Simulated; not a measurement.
# InP3: tests of the settings, part 2 of 2

Aim, for InP3: see how the SCF method moves the results.

DFT PBE, scalar-relativistic, plane waves, PAW. The steps go on from the part before.

## 5. SCF method set to direct-min

File input.yaml:

```yaml
crystal:
  lattice:
    - [3.7244993001, 2.1503406735, 3.295]
    - [-3.7244993001, 2.1503406735, 3.295]
    - [0.0, -4.300681347, 3.295]
  atoms:
    - { symbol: In, position: [0.2755, 0.2755, 0.2755] }
    - { symbol: In, position: [0.7245, 0.7245, 0.7245] }
    - { symbol: P, position: [0.7963, 0.2414, 0.7963] }
    - { symbol: P, position: [0.7963, 0.7963, 0.2414] }
    - { symbol: P, position: [0.2414, 0.7963, 0.7963] }
    - { symbol: P, position: [0.2037, 0.7586, 0.2037] }
    - { symbol: P, position: [0.7586, 0.2037, 0.2037] }
    - { symbol: P, position: [0.2037, 0.2037, 0.7586] }
basis:
  ecutwfc: 420
kpoints:
  mp_grid: { grid: [6, 6, 6] }
hamiltonian:
  xc: pbe
scf:
  occupations: { method: gaussian, width: 0.1 }
  algorithm: direct_min
output:
  forces: true
  stress: true
  eigenvalues: true
```

Command:

```console
> dft run input.yaml --threads 2 --pin off --max-ram 5120MiB --backend cpu --events-out ev --progress --plain --runs-dir out
```

The log of the run:

```text
Warning: RAYON_NUM_THREADS=2 ignored (pool sized by the plan → 2); use --threads N
Engine: dft, x86_64-unknown-linux-gnu
Pseudopotentials: kind: paw
Pseudopotential: In, paw, valence charge 13, recommended cutoff 420 eV (normal), In.paw
Pseudopotential: P, paw, valence charge 5, recommended cutoff 420 eV (normal), P.paw
Functional definition: PBE
  parameter kappa = 0.804
  parameter beta = 0.06672455060314922
  exchange = pbe_x(kappa = kappa, mu = beta*pi^2/3)
  correlation = pbe_c(beta = beta)
Crystal: 8 atoms, lattice volume = 158.337 Å³
Basis set: ecut = 420 eV, 3089 PW (Γ), exchange–correlation on 80×80×80 points (8 copies of the dense FFT grid, shifted against one another)
Bands: 36, of which v1, the nominal top of the filled ones, is band 28 counted from 1 (27 counted from 0)
Symmetry: 12 space group operations
Space group: R-3m (ITA 166), of the structure as read, at distance tolerance 5.4e-5 Å
k-points: 32 of 216
Non-local potential: In, projectors of the file, l = 0: 2, l = 1: 2, l = 2: 2, l = 3: 2
Non-local potential: P, projectors of the file, l = 0: 2, l = 1: 2, l = 2: 2
PAW form: soft (Blöchl's): semilocal exchange-correlation on the pseudo side does not see the compensation charge
PAW one-centre angular grid: In, 590 points (default); XC on 64 Gauss nodes
PAW one-centre angular grid: P, 110 points (default); XC on 64 Gauss nodes
Initial density: superposition of atomic densities (neutral atoms: chi_scale 0, normalization atom), corrected by the library's trained network
Initial wavefunctions: pseudopotential atomic-orbital guess
Functional: x = pbe(κ = 0.804, μ = 0.2195149727645171), c = pbe(β = 0.06672455060314922)
SCF iter   1: F=—  HF=-15730.393081 eV  |F-HF|=—  |Δ(HF+E_count)|=         —  Δρ=2.24e-3  dr2=9.76e-3  ethr=1.77e-3  ⟨swp⟩=11.6  Hψ=5874  notcnv=1
preconditioner: auto → Kerker (q_TF=auto, 2.294 Å⁻¹)  [metal: Δε(μ)=0.095 eV  Ē_g=11.688 eV  σ=0.100 eV  W_gap=0.44  n_scr=26 (ndim 8)  ℏωp=22.1 eV  f_vac=0.000  D(μ)=1.08/eV (n_scr^D=0)]
SCF iter   2: F=—  HF=-15730.394263 eV  |F-HF|=—  |Δ(HF+E_count)|=   1.18e-3  Δρ=1.10e-3  dr2=2.80e-3  ethr=1.74e-5  ⟨swp⟩=4.7  Hψ=3510  notcnv=0  defer=8
iter 3 solved again at ethr=2.13e-7 eV; its pass at ethr=5.00e-6 eV (dr2=1.19e-4 eV) is discarded
SCF iter   3: F=—  HF=-15730.393221 eV  |F-HF|=—  |Δ(HF+E_count)|=   1.04e-3  Δρ=2.68e-4  dr2=1.47e-4  ethr=2.13e-7  ⟨swp⟩=4.1  Hψ=5194  notcnv=0  defer=2
eigensolver tolerance schedule calibrated: the retry pair's looser diagonalisation under-reported the residual by θ = 0.19 (0.14/decade); ethr = c·dr2/N_el runs at the constant in force after the calibration composes with the one it found (an armed cap, an earlier calibration), c = 5.3e-2
SCF iter   4: F=—  HF=-15730.393167 eV  |F-HF|=—  |Δ(HF+E_count)|=   5.40e-5  Δρ=5.90e-5  dr2=7.83e-6  ethr=1.39e-7  ⟨swp⟩=3.0  Hψ=2527  notcnv=0  defer=1
SCF iter   5: F=—  HF=-15730.393164 eV  |F-HF|=—  |Δ(HF+E_count)|=   2.51e-6  Δρ=7.57e-6  dr2=1.38e-7  ethr=7.38e-9  ⟨swp⟩=3.7  Hψ=2731  notcnv=0  defer=1
SCF iter   6: F=-15730.393164 eV  HF=-15730.393164 eV  |F-HF|=5.31e-9  |Δ(HF+E_count)|=   1.67e-8  Δρ=1.37e-6  dr2=5.86e-9  ethr=1.31e-10  ⟨swp⟩=4.1  Hψ=3226  notcnv=0  defer=1
SCF 1 converged in 6 iterations: F = -15730.393164 eV  dr2 = 5.86e-9
  Residual-converged pass: ⟨swp⟩=3.6  Hψ=2604  notcnv=0  max |occ|·‖R‖ = 6.6e-6 eV (tolerance 6.7e-6 eV)  dr2=5.71e-9  dr2_onsite=3.89e-10  max |Δocc| = 2.6e-10
SCF converged after 6 iterations
Stability not checked: this state was not tested for a lower state beside it, because a direct minimisation reached the state, and no test of it is asked (direct_minimisation; see scf.lower_state_search)
Free energy (F): -15730.393164 eV
Harris-Foulkes:  -15730.393164 eV  (|F-HF|=5.31e-9)
Internal energy: -15730.387865 eV  (E = F + TS)
E sigma→0 (E₀):  -15730.390515 eV
Entropy (-TS):   -0.005299 eV (-0.662 meV/atom)
Fermi energy:    8.434537 eV
--- Per-component energies (eV) ---
  E_band       = -12.752609
  E_kinetic    = 909.011163
  E_local      = -2849.240141  (includes V_loc(G=0)·N_el)
  E_nonlocal   = 938.803465
  E_hartree    = 1103.085454
  E_xc         = -799.865711
  E_vxc        = -563.861591  (∫ρ·V_xc dr)
  E_paw        = -11727.094760  (= ΣΔE_a)
  E_vpaw       = -653.640310  (= ΣTr[D̂ρ^β])
  E_aug_tail   = 0.000069  (compensation charges beyond the density's cutoff)
  E_ewald      = -3305.087405
  E_smearing   = -0.005299  (= −TS)
  E_closure    = -0.000000  (closes the sum)
  Σ components = -15730.393164   (vs F -15730.393164, Δ=0.00e0)
--- Forces (eV/Å), atoms counted from 1 ---
  atom   1  In     0.00000000    -0.00000000    -0.11464312
  atom   2  In     0.00000000     0.00000000     0.11464312
  atom   3  P     -0.03366467     0.01943631    -0.17362878
  atom   4  P     -0.00000000    -0.03887262    -0.17362878
  atom   5  P      0.03366467     0.01943631    -0.17362878
  atom   6  P      0.03366467    -0.01943631     0.17362878
  atom   7  P     -0.03366467    -0.01943631     0.17362878
  atom   8  P     -0.00000000     0.03887262     0.17362878
  max |Σ_I F_I| component: 4.63e-17 eV/Å
--- Stress (GPa, compression-positive) ---
        3.095578       0.000000       0.000000
        0.000000       3.095578       0.000000
        0.000000       0.000000       3.068050
  P = ⅓ Tr σ = 3.0864 GPa (30.864 kbar)
--- Band table (eV; the first three rows and the last of 32) ---
  k-point 0: bands = ["-6.0360", "-6.0360", "-5.9031", "-5.9031", "-5.8281", "-5.8056", "-5.7920", "-5.7912", "-5.7912", "-5.7687", "-5.7687", "-3.0324", "-3.0324", "0.1639", "0.1639", "0.6566", "1.7775", "3.4156", "3.4156", "4.0564", "5.0317", "5.0317", "5.3053", "6.2640", "6.2640", "6.4710", "7.7294", "7.7294", "8.2646", "8.3293", "10.5193", "10.8236", "10.8236", "12.1155", "13.0908", "13.0908"]
  k-point 1: bands = ["-6.0510", "-6.0264", "-5.9089", "-5.8994", "-5.8325", "-5.8211", "-5.7908", "-5.7901", "-5.7759", "-5.7713", "-5.6482", "-3.2411", "-3.0017", "-0.0938", "0.0639", "0.8552", "2.0991", "3.2206", "3.5149", "4.1311", "4.8451", "5.1337", "5.4886", "5.7526", "6.1539", "6.7296", "7.3603", "7.5508", "8.2562", "9.5203", "10.7839", "11.0995", "11.2805", "12.2941", "12.5287", "13.3205"]
  k-point 2: bands = ["-6.0608", "-6.0034", "-5.9242", "-5.8959", "-5.8338", "-5.8225", "-5.7887", "-5.7869", "-5.7777", "-5.7774", "-5.3694", "-3.7070", "-2.9347", "-0.2592", "-0.1472", "0.9026", "2.6889", "3.1985", "3.8122", "3.9395", "4.3957", "4.9116", "5.7831", "5.8664", "5.9462", "6.7153", "7.1718", "7.2508", "9.2449", "10.3798", "11.0804", "11.7160", "11.8460", "11.8805", "12.8138", "13.0155"]
  k-point 31: bands = ["-5.9757", "-5.8963", "-5.8963", "-5.8753", "-5.8753", "-5.8145", "-5.8111", "-5.8111", "-5.7846", "-5.7846", "-4.6747", "-3.4491", "-3.4491", "-1.1055", "-1.1055", "0.0979", "1.2405", "1.4203", "5.0169", "5.5574", "5.5574", "6.6611", "6.6611", "7.4087", "8.4624", "8.4624", "8.6492", "8.6492", "10.0620", "10.2003", "10.2003", "10.4576", "10.4576", "10.5771", "10.7348", "11.5038"]
```

It took 62 s on 2 threads of AMD EPYC (Zen 3), shared host; peak memory 0.7 GiB.

Result: -1966.2988 eV/atom at zero smearing, pressure 3.09 GPa, largest force 0.178 eV/Å and no gap on the mesh.

## 6. SCF method set to davidson

Changes to input.yaml since step 5:

```diff
@@ -22,3 +22,3 @@
   occupations: { method: gaussian, width: 0.1 }
-  algorithm: direct_min
+  eigensolver: { kind: davidson }
 output:
```

Command:

```console
> dft run input.yaml --threads 2 --pin off --max-ram 5120MiB --backend cpu --events-out ev --progress --plain --runs-dir out
```

The log of the run:

```text
Warning: RAYON_NUM_THREADS=2 ignored (pool sized by the plan → 2); use --threads N
Engine: dft, x86_64-unknown-linux-gnu
Pseudopotentials: kind: paw
Pseudopotential: In, paw, valence charge 13, recommended cutoff 420 eV (normal), In.paw
Pseudopotential: P, paw, valence charge 5, recommended cutoff 420 eV (normal), P.paw
Functional definition: PBE
  parameter kappa = 0.804
  parameter beta = 0.06672455060314922
  exchange = pbe_x(kappa = kappa, mu = beta*pi^2/3)
  correlation = pbe_c(beta = beta)
Crystal: 8 atoms, lattice volume = 158.337 Å³
Basis set: ecut = 420 eV, 3089 PW (Γ), exchange–correlation on 80×80×80 points (8 copies of the dense FFT grid, shifted against one another)
Bands: 36, of which v1, the nominal top of the filled ones, is band 28 counted from 1 (27 counted from 0)
Symmetry: 12 space group operations
Space group: R-3m (ITA 166), of the structure as read, at distance tolerance 5.4e-5 Å
k-points: 32 of 216
Non-local potential: In, projectors of the file, l = 0: 2, l = 1: 2, l = 2: 2, l = 3: 2
Non-local potential: P, projectors of the file, l = 0: 2, l = 1: 2, l = 2: 2
PAW form: soft (Blöchl's): semilocal exchange-correlation on the pseudo side does not see the compensation charge
PAW one-centre angular grid: In, 590 points (default); XC on 64 Gauss nodes
PAW one-centre angular grid: P, 110 points (default); XC on 64 Gauss nodes
Initial density: superposition of atomic densities (neutral atoms: chi_scale 0, normalization atom), corrected by the library's trained network
Initial wavefunctions: pseudopotential atomic-orbital guess
Functional: x = pbe(κ = 0.804, μ = 0.2195149727645171), c = pbe(β = 0.06672455060314922)
SCF iter   1: F=—  HF=-15730.393093 eV  |F-HF|=—  |Δ(HF+E_count)|=         —  Δρ=2.24e-3  dr2=9.76e-3  ethr=1.77e-3  ⟨swp⟩=11.6  Hψ=5874  notcnv=1
preconditioner: auto → Kerker (q_TF=auto, 2.294 Å⁻¹)  [metal: Δε(μ)=0.095 eV  Ē_g=11.688 eV  σ=0.100 eV  W_gap=0.44  n_scr=26 (ndim 8)  ℏωp=22.1 eV  f_vac=0.000  D(μ)=1.08/eV (n_scr^D=0)]
SCF iter   2: F=—  HF=-15730.393359 eV  |F-HF|=—  |Δ(HF+E_count)|=   2.67e-4  Δρ=1.31e-3  dr2=3.66e-3  ethr=1.74e-5  ⟨swp⟩=4.7  Hψ=2933  notcnv=0  defer=19
iter 3 solved again at ethr=1.37e-7 eV; its pass at ethr=6.54e-6 eV (dr2=7.64e-5 eV) is discarded
SCF iter   3: F=—  HF=-15730.393155 eV  |F-HF|=—  |Δ(HF+E_count)|=   2.04e-4  Δρ=2.50e-4  dr2=8.81e-5  ethr=1.37e-7  ⟨swp⟩=4.3  Hψ=5906  notcnv=0  defer=4
SCF iter   4: F=—  HF=-15730.393157 eV  |F-HF|=—  |Δ(HF+E_count)|=   1.74e-6  Δρ=9.42e-5  dr2=1.80e-5  ethr=1.37e-7  ⟨swp⟩=2.1  Hψ=2060  notcnv=0  defer=3
SCF iter   5: F=—  HF=-15730.393164 eV  |F-HF|=—  |Δ(HF+E_count)|=   7.33e-6  Δρ=4.17e-5  dr2=3.40e-6  ethr=3.21e-8  ⟨swp⟩=3.9  Hψ=2755  notcnv=0  defer=2
SCF iter   6: F=—  HF=-15730.393164 eV  |F-HF|=—  |Δ(HF+E_count)|=   5.47e-7  Δρ=1.22e-5  dr2=3.92e-7  ethr=6.07e-9  ⟨swp⟩=3.1  Hψ=2682  notcnv=0  defer=1
SCF iter   7: F=-15730.393164 eV  HF=-15730.393164 eV  |F-HF|=7.27e-9  |Δ(HF+E_count)|=   1.21e-7  Δρ=3.39e-6  dr2=4.41e-8  ethr=7.00e-10  ⟨swp⟩=3.4  Hψ=2389  notcnv=0  defer=1
SCF 1 converged in 7 iterations: F = -15730.393164 eV  dr2 = 4.41e-8
  Residual-converged pass: ⟨swp⟩=4.1  Hψ=3164  notcnv=0  max |occ|·‖R‖ = 6.5e-6 eV (tolerance 6.7e-6 eV)  dr2=3.67e-8  dr2_onsite=1.64e-9  max |Δocc| = 1.0e-9
SCF converged after 7 iterations
Free energy (F): -15730.393164 eV
Harris-Foulkes:  -15730.393164 eV  (|F-HF|=7.27e-9)
Internal energy: -15730.387865 eV  (E = F + TS)
E sigma→0 (E₀):  -15730.390515 eV
Entropy (-TS):   -0.005299 eV (-0.662 meV/atom)
Fermi energy:    8.434528 eV
--- Per-component energies (eV) ---
  E_band       = -12.753187
  E_kinetic    = 909.010886
  E_local      = -2849.241408  (includes V_loc(G=0)·N_el)
  E_nonlocal   = 938.804257
  E_hartree    = 1103.086415
  E_xc         = -799.865656
  E_vxc        = -563.861536  (∫ρ·V_xc dr)
  E_paw        = -11727.095025  (= ΣΔE_a)
  E_vpaw       = -653.640206  (= ΣTr[D̂ρ^β])
  E_aug_tail   = 0.000069  (compensation charges beyond the density's cutoff)
  E_ewald      = -3305.087405
  E_smearing   = -0.005299  (= −TS)
  E_closure    = -0.000000  (closes the sum)
  Σ components = -15730.393164   (vs F -15730.393164, Δ=0.00e0)
--- Forces (eV/Å), atoms counted from 1 ---
  atom   1  In     0.00000000    -0.00000000    -0.11470637
  atom   2  In     0.00000000     0.00000000     0.11470637
  atom   3  P     -0.03363781     0.01942080    -0.17361102
  atom   4  P      0.00000000    -0.03884160    -0.17361102
  atom   5  P      0.03363781     0.01942080    -0.17361102
  atom   6  P      0.03363781    -0.01942080     0.17361102
  atom   7  P     -0.03363781    -0.01942080     0.17361102
  atom   8  P      0.00000000     0.03884160     0.17361102
  max |Σ_I F_I| component: 2.78e-17 eV/Å
--- Stress (GPa, compression-positive) ---
        3.095660       0.000000      -0.000000
        0.000000       3.095660       0.000000
       -0.000000       0.000000       3.067922
  P = ⅓ Tr σ = 3.0864 GPa (30.864 kbar)
--- Band table (eV; the first three rows and the last of 32) ---
  k-point 0: bands = ["-6.0360", "-6.0360", "-5.9031", "-5.9031", "-5.8281", "-5.8057", "-5.7920", "-5.7912", "-5.7912", "-5.7687", "-5.7687", "-3.0324", "-3.0324", "0.1639", "0.1639", "0.6566", "1.7775", "3.4156", "3.4156", "4.0564", "5.0317", "5.0317", "5.3052", "6.2640", "6.2640", "6.4709", "7.7294", "7.7294", "8.2646", "8.3293", "10.5193", "10.8236", "10.8236", "12.1155", "13.0908", "13.0908"]
  k-point 1: bands = ["-6.0510", "-6.0264", "-5.9089", "-5.8994", "-5.8325", "-5.8211", "-5.7908", "-5.7901", "-5.7760", "-5.7713", "-5.6482", "-3.2411", "-3.0017", "-0.0938", "0.0639", "0.8552", "2.0991", "3.2206", "3.5149", "4.1310", "4.8451", "5.1337", "5.4886", "5.7526", "6.1539", "6.7296", "7.3603", "7.5509", "8.2562", "9.5203", "10.7839", "11.0995", "11.2805", "12.2941", "12.5287", "13.3205"]
  k-point 2: bands = ["-6.0608", "-6.0034", "-5.9242", "-5.8960", "-5.8338", "-5.8225", "-5.7887", "-5.7869", "-5.7777", "-5.7775", "-5.3694", "-3.7070", "-2.9347", "-0.2592", "-0.1472", "0.9026", "2.6889", "3.1985", "3.8122", "3.9395", "4.3957", "4.9115", "5.7831", "5.8664", "5.9462", "6.7153", "7.1718", "7.2508", "9.2449", "10.3798", "11.0804", "11.7160", "11.8460", "11.8805", "12.8138", "13.0155"]
  k-point 31: bands = ["-5.9757", "-5.8963", "-5.8963", "-5.8754", "-5.8754", "-5.8145", "-5.8111", "-5.8111", "-5.7846", "-5.7846", "-4.6748", "-3.4491", "-3.4491", "-1.1055", "-1.1055", "0.0979", "1.2405", "1.4203", "5.0169", "5.5574", "5.5574", "6.6612", "6.6612", "7.4087", "8.4624", "8.4624", "8.6492", "8.6492", "10.0620", "10.2003", "10.2003", "10.4576", "10.4576", "10.5771", "10.7348", "11.5038"]
```

Run time: 25 s. Hardware: 2 threads of AMD EPYC (Zen 3), shared host; peak memory 0.49 GiB.

Result: -1966.2988 eV/atom at zero smearing, pressure 3.09 GPa, largest force 0.178 eV/Å and no gap on the mesh.

## 7. The sweep of the SCF method side by side

Broyden and MSR1 are mixers and start from plain atomic densities here; direct minimisation and the Davidson eigensolver start from the program's default start, so the two pairs are not like for like.

```csv
SCF method,converged,SCF cycles,energy above the lowest (meV/atom),CPU time
broyden,yes,11,0.00,36 s
msr1,yes,9,0.00,30 s
direct-min,yes,6,0.00,91 s
davidson,yes,7,0.00,38 s
```

Times: CPU seconds on a shared machine, a rough guide.

Residual dr2 (eV) at cycles 1, 3, 5 and 9:

```csv
SCF method,1,3,5,9
broyden,3.0e+00,2.0e-02,1.0e-03,3.8e-07
msr1,3.0e+00,1.6e-02,3.6e-04,9.7e-09
direct-min,9.8e-03,1.5e-04,1.4e-07,done
davidson,9.8e-03,8.8e-05,3.4e-06,done
```

## 8. What came out

What follows sums up all 2 parts.

| quantity | value |
| --- | --- |
| fewest cycles, SCF method | 6 with direct-min |

For the SCF method, the fewest cycles, 6, come with direct-min; the most, 11, with broyden. Cycles differ in cost: the least time, 30 s, goes to msr1, and the two pairs had different starts. All converged runs end on the same energy: here the setting changes the path, not the answer.
